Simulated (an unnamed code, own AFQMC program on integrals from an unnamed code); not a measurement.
# AlGeH₂ (doublet): quantum Monte Carlo beside coupled cluster at scale of all distances = 1.000, cc-pVDZ

Aim: compute AlGeH₂ (doublet) with auxiliary-field quantum Monte Carlo on the same integrals as coupled cluster, and set the energies side by side.

Method: cc-pVDZ, frozen cores; program: unnamed code, Gaussian basis, and an in-house AFQMC program on its integrals; all values are calculated.

The runs, in order: PBE (unrestricted); r2SCAN (unrestricted); PBE0 (unrestricted); B3LYP (unrestricted); wB97M-V (unrestricted); B2PLYP (unrestricted); CCSD(T) on UHF; CCSDT(Q) on UHF; Phaseless AFQMC, CISD trial on UHF; Phaseless AFQMC, single-determinant trial on UHF; Free-projection AFQMC, CISD trial on UHF.

4 further runs of the same task are left out: 4 that didn't finish.

**1. The system**

The geometry derives from a PBE0/def2-TZVP stationary point (not a proven minimum). All distances are scaled together. No spin-orbit coupling is included. The filled d shell of Ge may be among the frozen orbitals whatever the setting's name suggests; the logs give the count.

4 atoms, charge 0, spin multiplicity 2.

Atoms are counted from 1 here; the program's logs count them from 0.

Bond lengths: Ge1–Al2 2.351 Å, Ge1–H3 1.728 Å, Al2–H3 1.913 Å, Al2–H4 1.597 Å. Angles: Al2–Ge1–H3 53.3°, Ge1–Al2–H3 46.4°, Ge1–Al2–H4 161.9°, H3–Al2–H4 115.5°, Ge1–H3–Al2 80.3°.

**2. PBE (unrestricted)**

in.yaml

```yaml
crystal:
  periodic: [false, false, false]
  atoms:
    - {symbol: Ge, position_ang: [0.000000, 0.003318, 0.673029]}
    - {symbol: Al, position_ang: [0.000000, -0.073496, -1.676950]}
    - {symbol: H, position_ang: [0.000000, 1.354593, -0.403542]}
    - {symbol: H, position_ang: [0.000000, 0.373709, -3.209907]}
basis:
  gaussian: {orbitals: cc-pVDZ}
magnetization: {spin_polarized: true, initial_magnetization: 1}
hamiltonian: {xc: {name: PBE}}
output: {orbitals: {seedname: orbitals}}
```

Launch:

```bash
$ dft run in.yaml --threads 1 --pin off --events-out ev --progress --plain --max-ram 1382MiB
```

The log of the run:

```text
Functional definition: PBE
  name "PBE"
  cite "Perdew, Burke & Ernzerhof, Phys. Rev. Lett. 77, 3865 (1996) doi:10.1103/PhysRevLett.77.3865"
  parent pbe
  parameter kappa = 0.804
  parameter beta = 0.06672455060314922
  exchange = pbe_x(kappa = kappa, mu = beta*pi^2/3)
  correlation = pbe_c(beta = beta)
596 factors; integrals over basis functions are off by at most 1.1e-3 eV
mean field evaluation 1: about -63131.8132 eV, gradient 1.0e1 eV
mean field evaluation 2: about -63131.5872 eV, gradient 1.1e1 eV
mean field evaluation 4: about -63132.8362 eV, gradient 1.8e0 eV
mean field evaluation 8: about -63132.8704 eV, gradient 6.0e-2 eV
mean field evaluation 16: about -63132.8705 eV, gradient 3.9e-5 eV
mean field -63132.87046163 eV, -2320.0901964683 hartree, gradient 3.9e-5 eV, S^2 0.752927; 0 other end points of the search recorded, 0 dependent functions left out
reference -63132.87049592 eV, -2320.0901977285 hartree; 24, 23 occupied and 31, 32 virtual orbitals, 596 factors
Total energy: -63132.87049592 eV, -2320.0901977285 hartree
```

It took 2.1 s on 1 thread of Intel Xeon Platinum 8259CL at 2.50GHz (Skylake/Cascade Lake), shared host.

From the report: ⟨S²⟩ of the determinant 0.753 (pure doublet: 0.75).

**3. r2SCAN (unrestricted)**

in.yaml, as its differences from that of step 2:

```diff
@@ -10,3 +10,2 @@
 magnetization: {spin_polarized: true, initial_magnetization: 1}
-hamiltonian: {xc: {name: PBE}}
-output: {orbitals: {seedname: orbitals}}
+hamiltonian: {xc: {name: r2SCAN}}
```

The command is unchanged.

The log of the run:

```text
Functional definition: r2SCAN
  name "r2SCAN"
  cite "Furness, Kaplan, Ning, Perdew & Sun, J. Phys. Chem. Lett. 11, 8208 (2020) doi:10.1021/acs.jpclett.0c02405"
  cite "Furness, Kaplan, Ning, Perdew & Sun, J. Phys. Chem. Lett. 11, 9248 (2020) doi:10.1021/acs.jpclett.0c03077"
  parent r2scan
  parameter k0 = 0.174
  parameter k1 = 0.065
  parameter a1 = 4.9479
  exchange = r2scan_x(k0 = k0, k1 = k1, a1 = a1)
  correlation = r2scan_c
596 factors; integrals over basis functions are off by at most 1.1e-3 eV
mean field evaluation 1: about -63143.3100 eV, gradient 8.6e0 eV
mean field evaluation 2: about -63143.1037 eV, gradient 9.5e0 eV
mean field evaluation 4: about -63144.0702 eV, gradient 1.2e0 eV
mean field evaluation 8: about -63144.0848 eV, gradient 1.7e-2 eV
mean field evaluation 16: about -63144.0848 eV, gradient 3.8e-5 eV
mean field -63144.08484279 eV, -2320.5023173746 hartree, gradient 3.8e-5 eV, S^2 0.756251; 0 other end points of the search recorded, 0 dependent functions left out
reference -63144.08485597 eV, -2320.5023178589 hartree; 24, 23 occupied and 31, 32 virtual orbitals, 596 factors
Total energy: -63144.08485597 eV, -2320.5023178589 hartree
```

Wall time 3.8 s (1 thread of Intel Xeon Platinum 8259CL at 2.50GHz (Skylake/Cascade Lake), shared host).

From the report: ⟨S²⟩ of the determinant 0.756 (pure doublet: 0.75).

**4. PBE0 (unrestricted)**

in.yaml, as its differences from that of step 3:

```diff
@@ -10,2 +10,3 @@
 magnetization: {spin_polarized: true, initial_magnetization: 1}
-hamiltonian: {xc: {name: r2SCAN}}
+hamiltonian: {xc: {name: PBE0}}
+output: {orbitals: {seedname: orbitals}}
```

Launched as before.

The log of the run:

```text
Functional definition: PBE0
  name "PBE0"
  cite "Adamo & Barone, J. Chem. Phys. 110, 6158 (1999) doi:10.1063/1.478522"
  cite "Perdew, Burke & Ernzerhof, Phys. Rev. Lett. 77, 3865 (1996) doi:10.1103/PhysRevLett.77.3865"
  parent pbe
  parameter a = 0.25
  parameter kappa = 0.804
  parameter beta = 0.06672455060314922
  exchange = (1 - a)*pbe_x(kappa = kappa, mu = beta*pi^2/3) + a*exact_x
  correlation = pbe_c(beta = beta)
596 factors; integrals over basis functions are off by at most 1.1e-3 eV
mean field evaluation 1: about -63134.4421 eV, gradient 6.8e0 eV
mean field evaluation 2: about -63134.6821 eV, gradient 4.6e0 eV
mean field evaluation 4: about -63134.8920 eV, gradient 5.5e-1 eV
mean field evaluation 8: about -63134.9161 eV, gradient 3.2e-2 eV
mean field evaluation 16: about -63134.9161 eV, gradient 2.5e-4 eV
mean field -63134.91612872 eV, -2320.1653733473 hartree, gradient 6.1e-5 eV, S^2 0.753774; 0 other end points of the search recorded, 0 dependent functions left out
reference -63134.91615439 eV, -2320.1653742905 hartree; 24, 23 occupied and 31, 32 virtual orbitals, 596 factors
Total energy: -63134.91615439 eV, -2320.1653742905 hartree
```

It took 2.8 s on 1 thread of Intel Xeon Platinum 8259CL at 2.50GHz (Skylake/Cascade Lake), shared host.

From the report: ⟨S²⟩ of the determinant 0.754 (pure doublet: 0.75).

**5. B3LYP (unrestricted)**

in.yaml, as its differences from that of step 4:

```diff
@@ -10,3 +10,2 @@
 magnetization: {spin_polarized: true, initial_magnetization: 1}
-hamiltonian: {xc: {name: PBE0}}
-output: {orbitals: {seedname: orbitals}}
+hamiltonian: {xc: {name: B3LYP}}
```

Launched as before.

The log of the run, cut to the lines that bear on the results:

```text
Functional definition: B3LYP
  name "B3LYP"
  cite "Stephens, Devlin, Chabalowski & Frisch, J. Phys. Chem. 98, 11623 (1994) doi:10.1021/j100096a001"
  cite "Becke, Phys. Rev. A 38, 3098 (1988) doi:10.1103/PhysRevA.38.3098"
  cite "Lee, Yang & Parr, Phys. Rev. B 37, 785 (1988) doi:10.1103/PhysRevB.37.785"
  cite "Vosko, Wilk & Nusair, Can. J. Phys. 58, 1200 (1980) doi:10.1139/p80-159"
[...]
596 factors; integrals over basis functions are off by at most 1.1e-3 eV
[...]
mean field -63147.09610414 eV, -2320.6129791879 hartree, gradient 3.6e-5 eV, S^2 0.752300; 0 other end points of the search recorded, 0 dependent functions left out
reference -63147.09631451 eV, -2320.6129869190 hartree; 24, 23 occupied and 31, 32 virtual orbitals, 596 factors
Total energy: -63147.09631451 eV, -2320.6129869190 hartree
```

Wall time 2.7 s (1 thread of Intel Xeon Platinum 8259CL at 2.50GHz (Skylake/Cascade Lake), shared host).

From the report: ⟨S²⟩ of the determinant 0.752 (pure doublet: 0.75).

**6. wB97M-V (unrestricted)**

in.yaml, as its differences from that of step 5:

```diff
@@ -10,2 +10,3 @@
 magnetization: {spin_polarized: true, initial_magnetization: 1}
-hamiltonian: {xc: {name: B3LYP}}
+hamiltonian: {xc: {name: wB97M-V}}
+output: {orbitals: {seedname: orbitals}}
```

Same command.

The log of the run, cut to the lines that bear on the results:

```text
Functional definition: wB97M-V
  name "wB97M-V"
  cite "Mardirossian & Head-Gordon, J. Chem. Phys. 144, 214110 (2016) doi:10.1063/1.4952647"
  cite "Becke, J. Chem. Phys. 107, 8554 (1997) doi:10.1063/1.475007"
  cite "Vydrov & Van Voorhis, J. Chem. Phys. 133, 244103 (2010) doi:10.1063/1.3521275"
  # Of w^i u^j: cxij and so on, Table III.
[...]
  gx(w, u) = 1 - cx + cx01*u + cx10*w
  gss(w, u) = css00 + css04*u^4 + css10*w + css20*w^2 + css43*w^4*u^3
  gos(w, u) = cos00 + cos10*w + (cos20 + cos21*u)*w^2 + (cos60 + cos61*u)*w^6
[...]
      + integral(e_c_pw_mod_opposite_spin*gos(b97_w_opposite, b97_u_opposite)) + vv10(b, c)
596 factors; integrals over basis functions are off by at most 1.1e-3 eV
186 factors; integrals over basis functions are off by at most 1.2e-5 eV
[...]
mean field -63141.36527092 eV, -2320.4023749517 hartree, gradient 6.5e-5 eV, S^2 0.752233; 0 other end points of the search recorded, 0 dependent functions left out
reference -63141.36530981 eV, -2320.4023763811 hartree; 24, 23 occupied and 31, 32 virtual orbitals, 596 factors
Total energy: -63141.36530981 eV, -2320.4023763811 hartree
```

It took 11 s on 1 thread of Intel Xeon Platinum 8259CL at 2.50GHz (Skylake/Cascade Lake), shared host; peak memory 0.27 GiB.

From the report: ⟨S²⟩ of the determinant 0.752 (pure doublet: 0.75).

**7. B2PLYP (unrestricted)**

in.yaml, as its differences from that of step 6:

```diff
@@ -10,3 +10,3 @@
 magnetization: {spin_polarized: true, initial_magnetization: 1}
-hamiltonian: {xc: {name: wB97M-V}}
-output: {orbitals: {seedname: orbitals}}
+hamiltonian: {xc: {name: B2PLYP}}
+correlation: {electrons: outside_noble_gas}
```

The command is unchanged.

The log of the run, cut to the lines that bear on the results:

```text
Functional definition: B2PLYP
  name "B2PLYP"
  cite "Grimme, J. Chem. Phys. 124, 034108 (2006) doi:10.1063/1.2148954"
  cite "Becke, Phys. Rev. A 38, 3098 (1988) doi:10.1103/PhysRevA.38.3098"
  cite "Lee, Yang & Parr, Phys. Rev. B 37, 785 (1988) doi:10.1103/PhysRevB.37.785"
[...]
596 factors; integrals over basis functions are off by at most 1.1e-3 eV
[...]
mean field -63129.07203255 eV, -2319.9506067745 hartree, gradient 4.3e-6 eV, S^2 0.754427; 0 other end points of the search recorded, 0 dependent functions left out
19 core orbitals not correlated: weight in the atoms' cores, before any rotation towards them, 0.999 or more for the frozen orbitals, at most 0.000 for the correlated occupied ones
reference -63129.07216605 eV, -2319.9506116804 hartree; 5, 4 occupied and 31, 32 virtual orbitals, 596 factors
second order -4.85069448 eV of doubles, -0.00000000 eV of singles
Total energy: -63130.38185356 eV, -2319.9987418087 hartree
```

Wall time 2.8 s (1 thread of Intel Xeon Platinum 8259CL at 2.50GHz (Skylake/Cascade Lake), shared host).

From the report: ⟨S²⟩ of the determinant 0.754 (pure doublet: 0.75).

**8. CCSD(T) on UHF**

in.yaml, as its differences from that of step 7:

```diff
@@ -10,3 +10,2 @@
 magnetization: {spin_polarized: true, initial_magnetization: 1}
-hamiltonian: {xc: {name: B2PLYP}}
-correlation: {electrons: outside_noble_gas}
+correlation: {method: ccsd_t, electrons: outside_noble_gas, hamiltonian_folder: ham}
```

The command is unchanged.

The log of the run, cut to the lines that bear on the results:

```text
Functional definition: HF
  name "HF"
  cite "Fock, Z. Phys. 61, 126 (1930) doi:10.1007/BF01340294"
  parent pbe
[...]
596 factors; integrals over basis functions are off by at most 1.1e-3 eV
[...]
mean field -63085.75969208 eV, -2318.3589076200 hartree, gradient 3.8e-6 eV, S^2 0.764555; 4 other end points of the search recorded, 0 dependent functions left out
19 core orbitals not correlated: weight in the atoms' cores, before any rotation towards them, 1.000 or more for the frozen orbitals, at most 0.000 for the correlated occupied ones
reference -63085.75969208 eV, -2318.3589076200 hartree; 5, 4 occupied and 31, 32 virtual orbitals, 596 factors
second order -3.69713090 eV of doubles, -0.00000000 eV of singles
cycle   1  -4.31602302 eV  change   -6.2e-1 eV  update   7.9e-2
[...]
cycle  12  -4.59477366 eV  change   -1.6e-6 eV  update   5.4e-6
perturbative correction -0.18004596 eV, -0.0066165671 hartree
Total energy: -63090.53451170 eV, -2318.5343790047 hartree
```

Wall time 6 s (1 thread of Intel Xeon Platinum 8259CL at 2.50GHz (Skylake/Cascade Lake), shared host).

From the report: ⟨S²⟩ of the determinant 0.765 (pure doublet: 0.75); correlation -4.7748 eV; T1 0.025; largest double amplitude 0.08.

This run also writes the integrals to the folder ham.

(Part 1 of 2 ends here.)
